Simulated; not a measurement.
# SnSb: a two-dimensional strain map

Aim: for SnSb, map the energy over biaxial and axial strain.

Program: an electronic-structure code. Level of theory: DFT PBE, scalar-relativistic, plane waves, PAW. These are calculated values, not measurements.

1 further run of the same task is left out (set aside as unsound or not needed).

## 1. The structure to begin with

The structure is cubic, space group F-43m (No. 216). Conventional cell: a = 6.918 Å, b = 6.918 Å, c = 6.918 Å, α = 90.00°, β = 90.00°, γ = 90.00°. Around Sn (site symmetry -43m) lie 4 Sb at 3.00 Å. Sb (site symmetry -43m) has 4 Sn at 3.00 Å as nearest neighbours.

Structure file:

```
CELL_PARAMETERS angstrom
0.00000 3.45923 3.45923
3.45923 0.00000 3.45923
3.45923 3.45923 0.00000
ATOMIC_POSITIONS crystal
Sn 0.00000 0.00000 0.00000
Sb 0.75000 0.75000 0.75000
```

The structure comes from the Materials Project (structure only).

## 2. A first look at the start

File input.yaml:

```yaml
crystal:
  lattice:
    - [0.0, 3.459226, 3.459226]
    - [3.459226, 0.0, 3.459226]
    - [3.459226, 3.459226, 0.0]
  atoms:
    - { symbol: Sn, position: [0.0, 0.0, 0.0] }
    - { symbol: Sb, position: [0.75, 0.75, 0.75] }
basis:
  ecutwfc: 420
kpoints:
  mp_grid: { grid: [4, 4, 4] }
hamiltonian:
  xc: pbe
scf:
  occupations: { method: gaussian, width: 0.1 }
output:
  forces: true
  stress: true
  eigenvalues: true
```

The log of the run, shortened:

```text
[...]
SCF converged after 7 iterations
Free energy (F): -12508.353460 eV
[...]
E sigma→0 (E₀):  -12508.340214 eV
Entropy (-TS):   -0.026492 eV (-13.246 meV/atom)
Fermi energy:    6.201567 eV
[...]
--- Forces (eV/Å), atoms counted from 1 ---
  atom   1  Sn     0.00000000    -0.00000000    -0.00000000
  atom   2  Sb    -0.00000000     0.00000000     0.00000000
[...]
--- Stress (GPa, compression-positive) ---
       -0.628486      -0.000000       0.000000
       -0.000000      -0.628486       0.000000
        0.000000       0.000000      -0.628486
  P = ⅓ Tr σ = -0.6285 GPa (-6.285 kbar)
--- Band table (eV; the first three rows and the last of 8) ---
  k-point 0: bands = ["-22.9361", "-22.9361", "-22.9361", "-22.9289", "-22.9289", "-15.6116", "-15.6116", "-15.6116", "-15.5946", "-15.5946", "-4.7521", "2.4676", "4.9247", "4.9247", "4.9247", "7.3605", "7.3605", "7.3605", "10.3614"]
[...]
```

Wall time 0.96 s (1 thread of an x86-64 CPU, shared host); peak memory 0.38 GiB.

The cell is taken as given, not relaxed at this level.

## 3. The reference: the undisturbed cell on the scan's mesh

Edit input.yaml of step 2 so:

```diff
@@ -11,3 +11,3 @@
 kpoints:
-  mp_grid: { grid: [4, 4, 4] }
+  mp_grid: { grid: [12, 12, 12] }
 hamiltonian:
@@ -15,3 +15,3 @@
 scf:
-  occupations: { method: gaussian, width: 0.1 }
+  occupations: { method: gaussian, width: 0.15 }
 output:
```

The log of the run, shortened:

```text
Warning: RAYON_NUM_THREADS=1 ignored (pool sized by the plan → 1); use --threads N
[...]
Pseudopotentials: kind: paw
Pseudopotential: Sn, paw, valence charge 14, recommended cutoff 420 eV (normal), Sn.paw
Pseudopotential: Sb, paw, valence charge 15, recommended cutoff 420 eV (normal), Sb.paw
Functional definition: PBE
[...]
Crystal: 2 atoms, lattice volume = 82.788 Å³
Basis set: ecut = 420 eV, 1639 PW (Γ), exchange–correlation on 72×72×72 points (8 copies of the dense FFT grid, shifted against one another)
Bands: 19, of which v1, the nominal top of the filled ones, is band 15 counted from 1 (14 counted from 0)
Symmetry: 24 space group operations
Space group: F-43m (ITA 216), of the structure as read, at distance tolerance 4.4e-5 Å
k-points: 72 of 1728 (time reversal used)
[...]
SCF iter   1: F=—  HF=-12508.351270 eV  |F-HF|=—  |Δ(HF+E_count)|=         —  Δρ=9.40e-4  dr2=2.71e-4  ethr=1.77e-3  ⟨swp⟩=5.9  Hψ=6965  notcnv=0
[...]
SCF iter   6: F=-12508.350486 eV  HF=-12508.350486 eV  |F-HF|=2.95e-9  |Δ(HF+E_count)|=   5.19e-8  Δρ=2.39e-6  dr2=6.15e-9  ethr=3.30e-10  ⟨swp⟩=3.8  Hψ=6167  notcnv=0
[...]
SCF converged after 6 iterations
Free energy (F): -12508.350486 eV
[...]
E sigma→0 (E₀):  -12508.338140 eV
Entropy (-TS):   -0.024693 eV (-12.347 meV/atom)
Fermi energy:    6.254045 eV
[...]
--- Forces (eV/Å), atoms counted from 1 ---
  atom   1  Sn     0.00000000     0.00000000    -0.00000000
  atom   2  Sb    -0.00000000     0.00000000     0.00000000
[...]
--- Stress (GPa, compression-positive) ---
       -0.190439       0.000000      -0.000000
       -0.000000      -0.190439       0.000000
       -0.000000       0.000000      -0.190439
  P = ⅓ Tr σ = -0.1904 GPa (-1.904 kbar)
--- Band table (eV; the first three rows and the last of 72) ---
  k-point 0: bands = ["-22.8901", "-22.8901", "-22.8901", "-22.8829", "-22.8829", "-15.5780", "-15.5780", "-15.5780", "-15.5617", "-15.5617", "-4.7302", "2.4925", "4.9456", "4.9456", "4.9456", "7.3751", "7.3751", "7.3751", "10.3739"]
[...]
```

Wall time 5.2 s (1 thread of an x86-64 CPU, shared host); peak memory 0.5 GiB.

Reference values: F = -12508.3505 eV; pressure -0.19 GPa; largest force 0.000 eV/Å; gap on the mesh none (metal).

## 4. The scan: a two-dimensional strain map

The cell is strained by p along both x and y and by q along z, with fractional coordinates fixed.

## 5. p = -0.080, q = -0.080

Edit input.yaml of step 3 so:

```diff
@@ -2,5 +2,5 @@
   lattice:
-    - [0.0, 3.459226, 3.459226]
-    - [3.459226, 0.0, 3.459226]
-    - [3.459226, 3.459226, 0.0]
+    - [0.0, 3.18248792, 3.18248792]
+    - [3.18248792, 0.0, 3.18248792]
+    - [3.18248792, 3.18248792, 0.0]
   atoms:
```

The log of the run, shortened:

```text
Warning: RAYON_NUM_THREADS=1 ignored (pool sized by the plan → 1); use --threads N
[...]
[... 4 set-up lines as earlier in the session ...]
[...]
Crystal: 2 atoms, lattice volume = 64.466 Å³
Basis set: ecut = 420 eV, 1243 PW (Γ), exchange–correlation on 64×64×64 points (8 copies of the dense FFT grid, shifted against one another)
Bands: 19, of which v1, the nominal top of the filled ones, is band 15 counted from 1 (14 counted from 0)
[... 1 set-up line as earlier in the session ...]
Space group: F-43m (ITA 216), of the structure as read, at distance tolerance 4.0e-5 Å
k-points: 72 of 1728 (time reversal used)
[...]
SCF iter   1: F=—  HF=-12507.826751 eV  |F-HF|=—  |Δ(HF+E_count)|=         —  Δρ=1.62e-3  dr2=1.75e-3  ethr=1.77e-3  ⟨swp⟩=5.8  Hψ=7045  notcnv=0
[...]
SCF iter   6: F=-12507.825672 eV  HF=-12507.825672 eV  |F-HF|=1.31e-9  |Δ(HF+E_count)|=   1.36e-7  Δρ=1.03e-5  dr2=5.69e-8  ethr=3.45e-10  ⟨swp⟩=7.6  Hψ=7355  notcnv=0
[...]
SCF converged after 6 iterations
Free energy (F): -12507.825672 eV
[...]
E sigma→0 (E₀):  -12507.813855 eV
Entropy (-TS):   -0.023634 eV (-11.817 meV/atom)
Fermi energy:    9.403638 eV
[...]
--- Forces (eV/Å), atoms counted from 1 ---
  atom   1  Sn     0.00000000     0.00000000     0.00000000
  atom   2  Sb    -0.00000000     0.00000000     0.00000000
[...]
--- Stress (GPa, compression-positive) ---
       11.652941      -0.000000      -0.000000
        0.000000      11.652941       0.000000
       -0.000000       0.000000      11.652941
  P = ⅓ Tr σ = 11.6529 GPa (116.529 kbar)
--- Band table (eV; the first three rows and the last of 72) ---
  k-point 0: bands = ["-20.2991", "-20.2991", "-20.2991", "-20.2757", "-20.2757", "-12.8553", "-12.8553", "-12.8553", "-12.8089", "-12.8089", "-3.3122", "6.9403", "7.7403", "7.7403", "7.7403", "10.3375", "10.3375", "10.3375", "13.4656"]
[...]
```

Wall time 4.2 s (1 thread of an x86-64 CPU, shared host); peak memory 0.46 GiB.

## 6. At p = -0.080, q = 0.000

Edit input.yaml of step 5 so:

```diff
@@ -2,4 +2,4 @@
   lattice:
-    - [0.0, 3.18248792, 3.18248792]
-    - [3.18248792, 0.0, 3.18248792]
+    - [0.0, 3.18248792, 3.459226]
+    - [3.18248792, 0.0, 3.459226]
     - [3.18248792, 3.18248792, 0.0]
```

The log of the run, shortened:

```text
Warning: RAYON_NUM_THREADS=1 ignored (pool sized by the plan → 1); use --threads N
[...]
[... 4 set-up lines as earlier in the session ...]
[...]
Crystal: 2 atoms, lattice volume = 70.072 Å³
Basis set: ecut = 420 eV, 1355 PW (Γ), exchange–correlation on 64×64×64 points (8 copies of the dense FFT grid, shifted against one another)
Bands: 19, of which v1, the nominal top of the filled ones, is band 15 counted from 1 (14 counted from 0)
Symmetry: 8 space group operations
Space group: I-4m2 (ITA 119), of the structure as read, at distance tolerance 4.1e-5 Å
k-points: 163 of 1728 (time reversal used)
[...]
SCF iter   1: F=—  HF=-12508.170921 eV  |F-HF|=—  |Δ(HF+E_count)|=         —  Δρ=1.40e-3  dr2=1.08e-3  ethr=1.77e-3  ⟨swp⟩=5.9  Hψ=15862  notcnv=0
[...]
SCF iter   6: F=-12508.169779 eV  HF=-12508.169779 eV  |F-HF|=9.82e-10  |Δ(HF+E_count)|=   1.66e-7  Δρ=4.30e-6  dr2=1.29e-8  ethr=3.45e-10  ⟨swp⟩=7.0  Hψ=15287  notcnv=0
[...]
SCF converged after 6 iterations
Free energy (F): -12508.169779 eV
[...]
E sigma→0 (E₀):  -12508.159156 eV
Entropy (-TS):   -0.021247 eV (-10.623 meV/atom)
Fermi energy:    8.200682 eV
[...]
--- Forces (eV/Å), atoms counted from 1 ---
  atom   1  Sn     0.00000000     0.00000000     0.00000000
  atom   2  Sb    -0.00000000     0.00000000     0.00000000
[...]
--- Stress (GPa, compression-positive) ---
        5.289156       0.000000       0.000000
        0.000000       5.289156       0.000000
       -0.000000       0.000000       7.588748
  P = ⅓ Tr σ = 6.0557 GPa (60.557 kbar)
--- Band table (eV; the first three rows and the last of 163) ---
  k-point 0: bands = ["-21.2266", "-21.2266", "-21.2210", "-21.1993", "-21.1818", "-13.8195", "-13.8195", "-13.8078", "-13.7944", "-13.7711", "-3.8032", "5.2837", "6.3521", "6.9066", "6.9066", "9.2056", "9.2056", "9.4992", "12.3764"]
[...]
```

Wall time 9.9 s (1 thread of an x86-64 CPU, shared host); peak memory 0.57 GiB.

## 7. Point p = -0.080, q = 0.080

Edit input.yaml of step 6 so:

```diff
@@ -2,4 +2,4 @@
   lattice:
-    - [0.0, 3.18248792, 3.459226]
-    - [3.18248792, 0.0, 3.459226]
+    - [0.0, 3.18248792, 3.73596408]
+    - [3.18248792, 0.0, 3.73596408]
     - [3.18248792, 3.18248792, 0.0]
```

The log of the run, shortened:

```text
[...]
SCF converged after 6 iterations
Free energy (F): -12508.332698 eV
[...]
E sigma→0 (E₀):  -12508.322388 eV
Entropy (-TS):   -0.020620 eV (-10.310 meV/atom)
Fermi energy:    7.065326 eV
[...]
--- Forces (eV/Å), atoms counted from 1 ---
  atom   1  Sn     0.00000000     0.00000000     0.00000000
  atom   2  Sb    -0.00000000     0.00000000    -0.00000000
[...]
--- Stress (GPa, compression-positive) ---
        1.627905       0.000000      -0.000000
        0.000000       1.627905       0.000000
        0.000000       0.000000       1.762030
  P = ⅓ Tr σ = 1.6726 GPa (16.726 kbar)
--- Band table (eV; the first three rows and the last of 163) ---
  k-point 0: bands = ["-22.0519", "-22.0494", "-22.0494", "-22.0137", "-22.0020", "-14.6907", "-14.6907", "-14.6877", "-14.6742", "-14.6606", "-4.2140", "3.7761", "5.1665", "6.2164", "6.2164", "8.2681", "8.2681", "8.8326", "11.4558"]
[...]
```

It took 11 s on 1 thread of an x86-64 CPU, shared host; peak memory 0.58 GiB.

## 8. At p = 0.000, q = -0.080

Edit input.yaml of step 7 so:

```diff
@@ -2,5 +2,5 @@
   lattice:
-    - [0.0, 3.18248792, 3.73596408]
-    - [3.18248792, 0.0, 3.73596408]
-    - [3.18248792, 3.18248792, 0.0]
+    - [0.0, 3.459226, 3.18248792]
+    - [3.459226, 0.0, 3.18248792]
+    - [3.459226, 3.459226, 0.0]
   atoms:
```

The log of the run, shortened:

```text
[...]
SCF converged after 6 iterations
Free energy (F): -12508.324913 eV
[...]
E sigma→0 (E₀):  -12508.315341 eV
Entropy (-TS):   -0.019143 eV (-9.571 meV/atom)
Fermi energy:    7.182390 eV
[...]
--- Forces (eV/Å), atoms counted from 1 ---
  atom   1  Sn     0.00000000     0.00000000     0.00000000
  atom   2  Sb    -0.00000000    -0.00000000     0.00000000
[...]
--- Stress (GPa, compression-positive) ---
        2.719773      -0.000000       0.000000
       -0.000000       2.719773       0.000000
       -0.000000       0.000000       1.387110
  P = ⅓ Tr σ = 2.2756 GPa (22.756 kbar)
--- Band table (eV; the first three rows and the last of 163) ---
  k-point 0: bands = ["-22.0999", "-22.0901", "-22.0720", "-22.0720", "-22.0507", "-14.7334", "-14.7226", "-14.7226", "-14.7127", "-14.6934", "-4.2759", "3.8139", "5.6461", "5.6461", "6.0840", "8.1208", "8.4131", "8.4131", "11.3435"]
[...]
```

Run time: 13 s. Hardware: 1 thread of an x86-64 CPU, shared host; peak memory 0.59 GiB.

## 9. p = 0.000, q = 0.080

Edit input.yaml of step 8 so:

```diff
@@ -2,4 +2,4 @@
   lattice:
-    - [0.0, 3.459226, 3.18248792]
-    - [3.459226, 0.0, 3.18248792]
+    - [0.0, 3.459226, 3.73596408]
+    - [3.459226, 0.0, 3.73596408]
     - [3.459226, 3.459226, 0.0]
```

The log of the run, shortened:

```text
Warning: RAYON_NUM_THREADS=1 ignored (pool sized by the plan → 1); use --threads N
[...]
[... 4 set-up lines as earlier in the session ...]
[...]
Crystal: 2 atoms, lattice volume = 89.411 Å³
Basis set: ecut = 420 eV, 1769 PW (Γ), exchange–correlation on 72×72×72 points (8 copies of the dense FFT grid, shifted against one another)
Bands: 19, of which v1, the nominal top of the filled ones, is band 15 counted from 1 (14 counted from 0)
[... 1 set-up line as earlier in the session ...]
Space group: I-4m2 (ITA 119), of the structure as read, at distance tolerance 4.5e-5 Å
k-points: 163 of 1728 (time reversal used)
[...]
SCF iter   1: F=—  HF=-12508.295884 eV  |F-HF|=—  |Δ(HF+E_count)|=         —  Δρ=8.26e-4  dr2=3.68e-4  ethr=1.77e-3  ⟨swp⟩=6.0  Hψ=15830  notcnv=0
[...]
SCF iter   6: F=-12508.295053 eV  HF=-12508.295053 eV  |F-HF|=8.62e-9  |Δ(HF+E_count)|=   8.30e-8  Δρ=3.00e-6  dr2=1.81e-8  ethr=3.45e-10  ⟨swp⟩=6.3  Hψ=14788  notcnv=0
[...]
SCF converged after 6 iterations
Free energy (F): -12508.295053 eV
[...]
E sigma→0 (E₀):  -12508.284292 eV
Entropy (-TS):   -0.021523 eV (-10.762 meV/atom)
Fermi energy:    5.349566 eV
[...]
--- Forces (eV/Å), atoms counted from 1 ---
  atom   1  Sn     0.00000000     0.00000000     0.00000000
  atom   2  Sb    -0.00000000    -0.00000000     0.00000000
[...]
--- Stress (GPa, compression-positive) ---
       -2.099652      -0.000000       0.000000
        0.000000      -2.099652       0.000000
       -0.000000       0.000000      -2.669796
  P = ⅓ Tr σ = -2.2897 GPa (-22.897 kbar)
--- Band table (eV; the first three rows and the last of 163) ---
  k-point 0: bands = ["-23.6219", "-23.6200", "-23.6200", "-23.6024", "-23.5976", "-16.3546", "-16.3533", "-16.3533", "-16.3436", "-16.3428", "-5.1155", "1.2972", "3.9560", "4.3609", "4.3609", "6.5137", "6.5137", "6.7844", "9.5567"]
[...]
```

It took 15 s on 1 thread of an x86-64 CPU, shared host; peak memory 0.63 GiB.

## 10. Point p = 0.080, q = -0.080

Edit input.yaml of step 9 so:

```diff
@@ -2,5 +2,5 @@
   lattice:
-    - [0.0, 3.459226, 3.73596408]
-    - [3.459226, 0.0, 3.73596408]
-    - [3.459226, 3.459226, 0.0]
+    - [0.0, 3.73596408, 3.18248792]
+    - [3.73596408, 0.0, 3.18248792]
+    - [3.73596408, 3.73596408, 0.0]
   atoms:
```

The log of the run, shortened:

```text
[...]
SCF converged after 6 iterations
Free energy (F): -12508.284361 eV
[...]
E sigma→0 (E₀):  -12508.275314 eV
Entropy (-TS):   -0.018094 eV (-9.047 meV/atom)
Fermi energy:    5.303559 eV
[...]
--- Forces (eV/Å), atoms counted from 1 ---
  atom   1  Sn     0.00000000     0.00000000     0.00000000
  atom   2  Sb    -0.00000000     0.00000000     0.00000000
[...]
--- Stress (GPa, compression-positive) ---
       -3.103446      -0.000000      -0.000000
        0.000000      -3.103446       0.000000
       -0.000000       0.000000      -1.952506
  P = ⅓ Tr σ = -2.7198 GPa (-27.198 kbar)
--- Band table (eV; the first three rows and the last of 163) ---
  k-point 0: bands = ["-23.6003", "-23.5968", "-23.5682", "-23.5682", "-23.5527", "-16.3368", "-16.3368", "-16.3326", "-16.3263", "-16.3246", "-5.0629", "1.2979", "4.0552", "4.0552", "4.7261", "6.3611", "6.9087", "6.9087", "9.6370"]
[...]
```

Run time: 11 s. Hardware: 1 thread of an x86-64 CPU, shared host; peak memory 0.63 GiB.

## 11. p = 0.080, q = 0.000

Edit input.yaml of step 10 so:

```diff
@@ -2,4 +2,4 @@
   lattice:
-    - [0.0, 3.73596408, 3.18248792]
-    - [3.73596408, 0.0, 3.18248792]
+    - [0.0, 3.73596408, 3.459226]
+    - [3.73596408, 0.0, 3.459226]
     - [3.73596408, 3.73596408, 0.0]
```

The log of the run, shortened:

```text
[...]
SCF converged after 6 iterations
Free energy (F): -12508.164121 eV
[...]
E sigma→0 (E₀):  -12508.153494 eV
Entropy (-TS):   -0.021254 eV (-10.627 meV/atom)
Fermi energy:    4.554882 eV
[...]
--- Forces (eV/Å), atoms counted from 1 ---
  atom   1  Sn     0.00000000     0.00000000     0.00000000
  atom   2  Sb    -0.00000000    -0.00000000     0.00000000
[...]
--- Stress (GPa, compression-positive) ---
       -3.849105      -0.000000       0.000000
        0.000000      -3.849105       0.000000
       -0.000000       0.000000      -3.035529
  P = ⅓ Tr σ = -3.5779 GPa (-35.779 kbar)
--- Band table (eV; the first three rows and the last of 163) ---
  k-point 0: bands = ["-24.3019", "-24.2998", "-24.2863", "-24.2863", "-24.2784", "-17.0809", "-17.0809", "-17.0771", "-17.0748", "-17.0715", "-5.4905", "0.2313", "3.4527", "3.4527", "3.7794", "5.6895", "5.9526", "5.9526", "8.7817"]
[...]
```

Run time: 13 s. Hardware: 1 thread of an x86-64 CPU, shared host; peak memory 0.64 GiB.

## 12. All points together

Energy above the undisturbed cell in meV/atom; points alike by symmetry are filled in, and a dash was not computed:

```
 p \ q  -0.080  -0.040  0.000  0.040  0.080
-0.080   262.4       –   90.4      –    8.9
-0.040       –       –      –      –      –
 0.000    12.8       –    0.0      –   27.7
 0.040       –       –      –      –      –
 0.080    33.1       –   93.2      –      –
```

Pressure in GPa:

```csv
p \ q,-0.080,-0.040,0.000,0.040,0.080
-0.080,11.7,–,6.1,–,1.7
-0.040,–,–,–,–,–
0.000,2.3,–,-0.2,–,-2.3
0.040,–,–,–,–,–
0.080,-2.7,–,-3.6,–,–
```

## 13. Results

```
                         quantity                                        value
                    highest point  262.4 meV/atom at (p, q) = (-0.080, -0.080)
lowest point away from the origin              8.9 meV/atom at (-0.080, 0.080)
```

In words: The undisturbed cell is the lowest computed point. Spin-orbit coupling is left out for Sb.
